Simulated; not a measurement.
# BAs+ (quartet): correlated methods under varied settings at distance B1–As2 = 1.730 Å

Aim: run BAs+ (quartet) at one geometry under a spread of methods and options, and see what each costs and gives.

Method: the settings change from run to run; program: unnamed code, Gaussian basis.

19 further runs of the same task are left out: 14 that didn't finish, 5 set aside as unsound or not needed.

### Step 1. What is computed

The geometry derives from a PBE0/def2-TZVP stationary point (not a proven minimum). One bond is set to the value named and the two fragments are kept rigid. No spin-orbit coupling is included. The filled d shell of As may be among the frozen orbitals whatever the setting's name suggests; the logs give the count.

2 atoms, charge 1, spin multiplicity 4.

Atoms are counted from 1 here; the program's logs count them from 0.

Bond lengths: B1–As2 1.730 Å.

As a file:

| atom | x (Å) | y (Å) | z (Å) |
| --- | --- | --- | --- |
| B1 | 0.0000 | 0.0000 | 0.0000 |
| As2 | 0.0000 | 0.0000 | 1.7300 |

### Step 2. MP2 on ROHF/cc-pVDZ

Contents of in.yaml:

```yaml
crystal:
  periodic: [false, false, false]
  atoms:
    - {symbol: B, position_ang: [0.000000, 0.000000, 0.000000]}
    - {symbol: As, position_ang: [0.000000, 0.000000, 1.730000]}
basis:
  gaussian: {orbitals: cc-pVDZ}
total_charge: 1
magnetization: {spin_polarized: false, initial_magnetization: 3}
correlation: {method: mp2, electrons: outside_noble_gas}
accuracy: high
scf: {lower_state_search: light}
```

On the command line:

```console
$ dft run in.yaml --threads 1 --pin off --events-out ev --progress --plain --max-ram 2393MiB
```

Log:

```text
Functional definition: HF
  name "HF"
  cite "Fock, Z. Phys. 61, 126 (1930) doi:10.1007/BF01340294"
  parent pbe
  exchange = exact_x
  correlation = 0
776 factors; integrals over basis functions are off by at most 4.5e-9 eV
mean field evaluation 1: about -61454.0709 eV, gradient 6.8e0 eV
mean field evaluation 2: about -61454.2374 eV, gradient 7.0e0 eV
mean field evaluation 4: about -61455.0695 eV, gradient 1.8e0 eV
mean field evaluation 8: about -61455.1308 eV, gradient 3.9e-1 eV
mean field evaluation 16: about -61455.1326 eV, gradient 1.7e-6 eV
mean field -61455.13256145 eV, -2258.4344658482 hartree, gradient 4.3e-8 eV, S^2 3.750000; 0 other end points of the search recorded, 0 dependent functions left out
mean field evaluation 32: about -61455.1987 eV, gradient 1.2e-4 eV
15 core orbitals not correlated: weight in the atoms' cores, before any rotation towards them, 1.000 or more for the frozen orbitals, at most 0.000 for the correlated occupied ones
reference -61455.13256145 eV, -2258.4344658482 hartree; 5, 2 occupied and 21, 24 virtual orbitals, 776 factors
second order -2.65105392 eV of doubles, -0.03708722 eV of singles
Total energy: -61457.82070259 eV, -2258.5332532131 hartree
```

It took 1.1 s on 1 thread of Arm Neoverse V1, shared host.

### Step 3. HF/aug-cc-pVDZ

Contents of in.yaml:

```yaml
crystal:
  periodic: [false, false, false]
  atoms:
    - {symbol: B, position_ang: [0.000000, 0.000000, 0.000000]}
    - {symbol: As, position_ang: [0.000000, 0.000000, 1.730000]}
basis:
  gaussian: {orbitals: aug-cc-pVDZ, fitting: {mean_field: def2-universal-jkfit}}
total_charge: 1
magnetization: {spin_polarized: true, initial_magnetization: 3}
hamiltonian: {xc: hf}
output: {orbitals: {seedname: orbitals}}
```

Same command.

Log:

```text
Functional definition: HF
  name "HF"
  cite "Fock, Z. Phys. 61, 126 (1930) doi:10.1007/BF01340294"
  parent pbe
  exchange = exact_x
  correlation = 0
341 factors; integrals over basis functions are off by at most 1.8e-1 eV
mean field evaluation 1: about -61454.2734 eV, gradient 7.2e0 eV
mean field evaluation 2: about -61454.8901 eV, gradient 3.2e0 eV
mean field evaluation 4: about -61455.2431 eV, gradient 8.2e-1 eV
mean field evaluation 8: about -61455.2720 eV, gradient 1.1e-5 eV
mean field -61455.27200082 eV, -2258.4395901506 hartree, gradient 1.1e-5 eV, S^2 3.757072; 0 other end points of the search recorded, 0 dependent functions left out
reference -61455.27200082 eV, -2258.4395901506 hartree; 20, 17 occupied and 39, 42 virtual orbitals, 341 factors
Total energy: -61455.27200082 eV, -2258.4395901506 hartree
```

Wall time 0.36 s (1 thread of Arm Neoverse V1, shared host).

From the report: ⟨S²⟩ of the determinant 3.757 (pure quartet: 3.75).

### Step 4. CCSD(T) on UHF/cc-pVDZ

Contents of in.yaml:

```yaml
crystal:
  periodic: [false, false, false]
  atoms:
    - {symbol: B, position_ang: [0.000000, 0.000000, 0.000000]}
    - {symbol: As, position_ang: [0.000000, 0.000000, 1.730000]}
basis:
  gaussian: {orbitals: cc-pVDZ}
total_charge: 1
magnetization: {spin_polarized: true, initial_magnetization: 3}
correlation: {method: ccsd_t, electrons: valence}
output: {forces: true}
```

The command is unchanged.

Log (excerpt; [...] marks lines left out):

```text
Functional definition: HF
  name "HF"
  cite "Fock, Z. Phys. 61, 126 (1930) doi:10.1007/BF01340294"
  parent pbe
[...]
462 factors; integrals over basis functions are off by at most 1.2e-3 eV
[...]
mean field -61455.19860802 eV, -2258.4368930150 hartree, gradient 2.2e-6 eV, S^2 3.756341; 1 other end points of the search recorded, 0 dependent functions left out
determinant -61455.19860802 eV, -2258.4368930150 hartree, with singles and doubles -61458.94641924 eV, -2258.5746225370 hartree
determinant -61452.32074709 eV, -2258.3311335764 hartree, with singles and doubles -61456.27645967 eV, -2258.4765033327 hartree
10 core orbitals not correlated: weight in the atoms' cores, before any rotation towards them, 1.000 or more for the frozen orbitals, at most 0.000 for the correlated occupied ones
reference -61455.19860802 eV, -2258.4368930150 hartree; 10, 7 occupied and 21, 24 virtual orbitals, 462 factors
second order -3.06775145 eV of doubles, -0.00000000 eV of singles
cycle   1  -3.74776173 eV  change    4.9e-5 eV  update   1.2e-3
[...]
cycle   8  -3.74874354 eV  change    1.0e-6 eV  update   9.9e-7
perturbative correction -0.14996421 eV, -0.0055110832 hartree
[...]
Total energy: -61459.09731577 eV, -2258.5801678823 hartree
Atom 0 at     0.000000     0.000000     0.000000 Å, force    -0.000000     0.000000    -7.535728 eV/Å
Atom 1 at     0.000000     0.000000     1.730000 Å, force    -0.000000     0.000000     7.535728 eV/Å
Dipole moment:     0.000000    -0.000000    -0.373321 e Å
```

Run time: 3.7 s. Hardware: 1 thread of Arm Neoverse V1, shared host.

From the report: ⟨S²⟩ of the determinant 3.756 (pure quartet: 3.75); correlation -3.8987 eV; T1 0.019; largest double amplitude 0.07.

### Step 5. CASSCF(5,5)/STO-3G

Contents of in.yaml:

```yaml
crystal:
  periodic: [false, false, false]
  atoms:
    - {symbol: B, position_ang: [0.000000, 0.000000, 0.000000]}
    - {symbol: As, position_ang: [0.000000, 0.000000, 1.730000]}
basis:
  gaussian: {orbitals: STO-3G}
total_charge: 1
magnetization: {spin_polarized: false, initial_magnetization: 3}
correlation: {active_space: {window: {electrons: 5, orbitals: 5}}}
accuracy: high
output: {forces: true}
```

The command is unchanged.

Log:

```text
Functional definition: HF
  name "HF"
  cite "Fock, Z. Phys. 61, 126 (1930) doi:10.1007/BF01340294"
  parent pbe
  exchange = exact_x
  correlation = 0
301 factors; integrals over basis functions are off by at most 9.9e-9 eV
mean field evaluation 1: about -60770.2360 eV, gradient 6.4e0 eV
mean field evaluation 2: about -60770.2568 eV, gradient 6.4e0 eV
mean field evaluation 4: about -60771.1325 eV, gradient 1.5e0 eV
mean field evaluation 8: about -60771.1834 eV, gradient 3.8e-4 eV
mean field -60771.18275093 eV, -2233.2997739095 hartree, gradient 2.5e-8 eV, S^2 3.750000; 0 other end points of the search recorded, 0 dependent functions left out
reference -60771.18275093 eV, -2233.2997739095 hartree; 20, 17 occupied and 3, 6 virtual orbitals, 301 factors
state -60771.42528401 eV, -2233.3086868357 hartree
the calculation of the forces begins
Total energy: -60771.42528401 eV, -2233.3086868357 hartree
Atom 0 at     0.000000     0.000000     0.000000 Å, force     0.000000    -0.000000    -4.771203 eV/Å
Atom 1 at     0.000000     0.000000     1.730000 Å, force    -0.000000     0.000000     4.771203 eV/Å
Dipole moment:     0.004638    -0.000005    -0.634436 e Å
```

Wall time 0.81 s (1 thread of Arm Neoverse V1, shared host).

From the report: 25 determinants; active occupations 1.98, 1.00, 1.00, 1.00, 0.02.

### Step 6. CCSDT(Q) on UHF/cc-pVDZ

Contents of in.yaml:

```yaml
crystal:
  periodic: [false, false, false]
  atoms:
    - {symbol: B, position_ang: [0.000000, 0.000000, 0.000000]}
    - {symbol: As, position_ang: [0.000000, 0.000000, 1.730000]}
basis:
  gaussian: {orbitals: cc-pVDZ}
total_charge: 1
magnetization: {spin_polarized: true, initial_magnetization: 3}
correlation: {method: ccsdt_q, electrons: outside_noble_gas}
accuracy: high
```

Same command.

Log (excerpt; [...] marks lines left out):

```text
Functional definition: HF
  name "HF"
  cite "Fock, Z. Phys. 61, 126 (1930) doi:10.1007/BF01340294"
  parent pbe
[...]
776 factors; integrals over basis functions are off by at most 4.5e-9 eV
[...]
mean field -61455.19865985 eV, -2258.4368949199 hartree, gradient 4.2e-8 eV, S^2 3.756341; 1 other end points of the search recorded, 0 dependent functions left out
determinant -61455.19865985 eV, -2258.4368949199 hartree, with singles and doubles -61458.51215525 eV, -2258.5586636298 hartree
determinant -61452.32080216 eV, -2258.3311356002 hartree, with singles and doubles -61455.84528930 eV, -2258.4606581137 hartree
15 core orbitals not correlated: weight in the atoms' cores, before any rotation towards them, 0.999 or more for the frozen orbitals, at most 0.000 for the correlated occupied ones
reference -61455.19865985 eV, -2258.4368949199 hartree; 5, 2 occupied and 21, 24 virtual orbitals, 776 factors
second order -2.60737954 eV of doubles, -0.00000000 eV of singles
cycle   1  -3.06950500 eV  change   -4.6e-1 eV  update   7.4e-2
[...]
cycle  25  -3.47843605 eV  change   9.5e-11 eV  update  3.9e-10
perturbative correction -0.00767327 eV, -0.0002819875 hartree
Total energy: -61458.68476917 eV, -2258.5650070743 hartree
```

Wall time 5.5 s (1 thread of Arm Neoverse V1, shared host).

From the report: ⟨S²⟩ of the determinant 3.756 (pure quartet: 3.75); correlation -3.4861 eV; T1 0.032; largest double amplitude 0.08.

### Step 7. CCSD(T) on UHF/6-31G

Contents of in.yaml:

```yaml
crystal:
  periodic: [false, false, false]
  atoms:
    - {symbol: B, position_ang: [0.000000, 0.000000, 0.000000]}
    - {symbol: As, position_ang: [0.000000, 0.000000, 1.730000]}
basis:
  gaussian: {orbitals: 6-31G}
total_charge: 1
magnetization: {spin_polarized: true, initial_magnetization: 3}
correlation: {method: ccsd_t, electrons: outside_noble_gas}
output: {forces: true}
```

Launched as before.

Log (excerpt; [...] marks lines left out):

```text
Functional definition: HF
  name "HF"
  cite "Fock, Z. Phys. 61, 126 (1930) doi:10.1007/BF01340294"
  parent pbe
[...]
376 factors; integrals over basis functions are off by at most 2.4e-4 eV
[...]
mean field -61446.04160302 eV, -2258.1003792881 hartree, gradient 3.8e-6 eV, S^2 3.753543; 1 other end points of the search recorded, 0 dependent functions left out
determinant -61446.04160302 eV, -2258.1003792881 hartree, with singles and doubles -61448.08023326 eV, -2258.1752975676 hartree
determinant -61443.33239308 eV, -2258.0008176590 hartree, with singles and doubles -61445.71261406 eV, -2258.0882891666 hartree
15 core orbitals not correlated: weight in the atoms' cores, before any rotation towards them, 0.998 or more for the frozen orbitals, at most 0.001 for the correlated occupied ones
reference -61446.04160302 eV, -2258.1003792881 hartree; 5, 2 occupied and 18, 21 virtual orbitals, 376 factors
second order -1.55143678 eV of doubles, -0.00000000 eV of singles
cycle   1  -2.04923251 eV  change   -1.4e-1 eV  update   1.4e-2
[...]
cycle  11  -2.06319303 eV  change   -4.8e-7 eV  update   4.2e-7
perturbative correction -0.07152921 eV, -0.0026286501 hartree
[...]
Total energy: -61448.17632526 eV, -2258.1788288835 hartree
Atom 0 at     0.000000     0.000000     0.000000 Å, force     0.000000    -0.000000    -8.084896 eV/Å
Atom 1 at     0.000000     0.000000     1.730000 Å, force    -0.000000     0.000000     8.084896 eV/Å
Dipole moment:    -0.000000     0.000000    -0.389990 e Å
```

It took 1.5 s on 1 thread of Arm Neoverse V1, shared host.

From the report: ⟨S²⟩ of the determinant 3.754 (pure quartet: 3.75); correlation -2.1347 eV; T1 0.031; largest double amplitude 0.08.

### Step 8. NEVPT2(5,7)/cc-pVDZ

Contents of in.yaml:

```yaml
crystal:
  periodic: [false, false, false]
  atoms:
    - {symbol: B, position_ang: [0.000000, 0.000000, 0.000000]}
    - {symbol: As, position_ang: [0.000000, 0.000000, 1.730000]}
basis:
  gaussian: {orbitals: cc-pVDZ}
total_charge: 1
magnetization: {spin_polarized: false, initial_magnetization: 3}
correlation: {method: sc_nevpt2, electrons: outside_noble_gas, active_space: {window: {electrons: 5, orbitals: 7}}}
accuracy: high
scf: {lower_state_search: off}
output: {forces: true}
```

The command is unchanged.

Log (excerpt; [...] marks lines left out):

```text
Functional definition: HF
  name "HF"
  cite "Fock, Z. Phys. 61, 126 (1930) doi:10.1007/BF01340294"
  parent pbe
[...]
776 factors; integrals over basis functions are off by at most 4.5e-9 eV
[...]
mean field -61455.13256145 eV, -2258.4344658482 hartree, gradient 4.3e-8 eV, S^2 3.750000; 0 other end points of the search recorded, 0 dependent functions left out
reference -61455.13256145 eV, -2258.4344658482 hartree; 20, 17 occupied and 21, 24 virtual orbitals, 776 factors
state -61456.21835099 eV, -2258.4743678779 hartree
state -61456.21835099 eV, -2258.4743678779 hartree; corrected -61458.12527195 eV, -2258.5444459307 hartree
[...]
Total energy: -61458.12527195 eV, -2258.5444459307 hartree
Atom 0 at     0.000000     0.000000     0.000000 Å, force    -0.000000    -0.000000    -7.725343 eV/Å
Atom 1 at     0.000000     0.000000     1.730000 Å, force    -0.000000    -0.000000     7.725343 eV/Å
Dipole moment:     0.000000    -0.000000    -0.383389 e Å
Checks for a lower state left out: stability, starts, cluster_reference, orbital_swaps, neighbouring_geometries, increment
```

Wall time 2.7 s (1 thread of Arm Neoverse V1, shared host).

From the report: 68 determinants; active occupations 1.96, 1.00, 0.99, 0.99, 0.03, 0.03, 0.02.

### Step 9. CCSD(T) on UHF/cc-pVDZ

Contents of in.yaml:

```yaml
crystal:
  periodic: [false, false, false]
  atoms:
    - {symbol: B, position_ang: [0.000000, 0.000000, 0.000000]}
    - {symbol: As, position_ang: [0.000000, 0.000000, 1.730000]}
basis:
  gaussian: {orbitals: cc-pVDZ}
total_charge: 1
magnetization: {spin_polarized: true, initial_magnetization: 3}
correlation: {method: ccsd_t, electrons: valence}
scf: {lower_state_search: off}
output: {forces: true}
```

Launched as before.

Log (excerpt; [...] marks lines left out):

```text
Functional definition: HF
  name "HF"
  cite "Fock, Z. Phys. 61, 126 (1930) doi:10.1007/BF01340294"
  parent pbe
[...]
462 factors; integrals over basis functions are off by at most 1.2e-3 eV
[...]
mean field -61455.19860802 eV, -2258.4368930150 hartree, gradient 2.2e-6 eV, S^2 3.756341; 0 other end points of the search recorded, 0 dependent functions left out
10 core orbitals not correlated: weight in the atoms' cores, before any rotation towards them, 1.000 or more for the frozen orbitals, at most 0.000 for the correlated occupied ones
reference -61455.19860802 eV, -2258.4368930150 hartree; 10, 7 occupied and 21, 24 virtual orbitals, 462 factors
second order -3.06775145 eV of doubles, -0.00000000 eV of singles
cycle   1  -3.49771227 eV  change   -4.3e-1 eV  update   6.7e-2
[...]
cycle  12  -3.74874480 eV  change    2.0e-8 eV  update   1.1e-6
perturbative correction -0.14996438 eV, -0.0055110894 hartree
[...]
Total energy: -61459.09731721 eV, -2258.5801679350 hartree
Atom 0 at     0.000000     0.000000     0.000000 Å, force     0.000000     0.000000    -7.535729 eV/Å
Atom 1 at     0.000000     0.000000     1.730000 Å, force    -0.000000    -0.000000     7.535729 eV/Å
Dipole moment:     0.000000     0.000000    -0.373321 e Å
Checks for a lower state left out: starts, cluster_reference, orbital_swaps, neighbouring_geometries, increment
```

It took 2.9 s on 1 thread of Arm Neoverse V1, shared host.

From the report: ⟨S²⟩ of the determinant 3.756 (pure quartet: 3.75); correlation -3.8987 eV; T1 0.019; largest double amplitude 0.07.

### Step 10. NEVPT2(3,5)/cc-pVDZ

Contents of in.yaml:

```yaml
crystal:
  periodic: [false, false, false]
  atoms:
    - {symbol: B, position_ang: [0.000000, 0.000000, 0.000000]}
    - {symbol: As, position_ang: [0.000000, 0.000000, 1.730000]}
basis:
  gaussian: {orbitals: cc-pVDZ}
total_charge: 1
magnetization: {spin_polarized: false, initial_magnetization: 3}
correlation: {method: sc_nevpt2, electrons: outside_noble_gas, active_space: {window: {electrons: 3, orbitals: 5}, states: [{multiplicity: 4, weights: [1, 0.5, 1]}], root: 1}}
```

Launched as before.

Log (excerpt; [...] marks lines left out):

```text
Functional definition: HF
  name "HF"
  cite "Fock, Z. Phys. 61, 126 (1930) doi:10.1007/BF01340294"
  parent pbe
[...]
767 factors; integrals over basis functions are off by at most 1.7e-7 eV
[...]
mean field -61455.13256125 eV, -2258.4344658411 hartree, gradient 2.1e-6 eV, S^2 3.750000; 0 other end points of the search recorded, 0 dependent functions left out
reference -61455.13256125 eV, -2258.4344658411 hartree; 20, 17 occupied and 21, 24 virtual orbitals, 767 factors
state -61455.25080006 eV, -2258.4388110371 hartree
state -61450.74186438 eV, -2258.2731107072 hartree
state -61450.74186438 eV, -2258.2731107072 hartree
state -61455.25080006 eV, -2258.4388110371 hartree; corrected -61457.88506749 eV, -2258.5356185795 hartree
state -61450.74186438 eV, -2258.2731107072 hartree; corrected -61453.04159808 eV, -2258.3576243616 hartree
state -61450.74186438 eV, -2258.2731107072 hartree; corrected -61453.04159808 eV, -2258.3576243616 hartree
an earlier search ended where averaged states of different weights were degenerate, so these states were given the mean of their weights and the orbitals were optimised with it
Total energy: -61453.04159808 eV, -2258.3576243616 hartree
```

Run time: 1.5 s. Hardware: 1 thread of Arm Neoverse V1, shared host.

From the report: 4 determinants; active occupations (of the averaged states) 1.00, 0.69, 0.69, 0.31, 0.31.

### Step 11. The runs in one table

Where basis and cores are those of an earlier FCI/cc-pVDZ run (-61458.6792 eV), and the state is the same kind, the miss against it is given.

| level | correlated | functions | energy (eV) | from FCI (meV) | time |
| --- | --- | --- | --- | --- | --- |
| MP2 on ROHF/cc-pVDZ | outside noble gas | 41 | -61457.8207 | 858.5 | 1.1 s |
| HF/aug-cc-pVDZ |  | 59 | -61455.2720 |  | 0.36 s |
| CCSD(T) on UHF/cc-pVDZ | valence | 41 | -61459.0973 |  | 3.7 s |
| CASSCF(5,5)/STO-3G |  | 23 | -60771.4253 |  | 0.81 s |
| CCSDT(Q) on UHF/cc-pVDZ | outside noble gas | 41 | -61458.6848 | -5.6 | 5.5 s |
| CCSD(T) on UHF/6-31G | outside noble gas | 38 | -61448.1763 |  | 1.5 s |
| NEVPT2(5,7)/cc-pVDZ | outside noble gas | 41 | -61458.1253 | 553.9 | 2.7 s |
| CCSD(T) on UHF/cc-pVDZ | valence | 41 | -61459.0973 |  | 2.9 s |
| NEVPT2(3,5)/cc-pVDZ (excited root 1 of an average) | outside noble gas | 41 | -61453.0416 |  | 1.5 s |

### Step 12. Outcome

| quantity | value |
| --- | --- |
| runs | 9 |
| quickest | HF/aug-cc-pVDZ, 0.36 s |
| slowest | CCSDT(Q) on UHF/cc-pVDZ, 5.5 s |

What this shows: Total energies in different bases, with other cores or another treatment of relativity can't be set against each other. CCSDT(Q) on UHF/cc-pVDZ took 15 times as long as HF/aug-cc-pVDZ; the jobs differ in more than the method. Among the correlated runs with a miss given, it spans -6 to +858 meV.
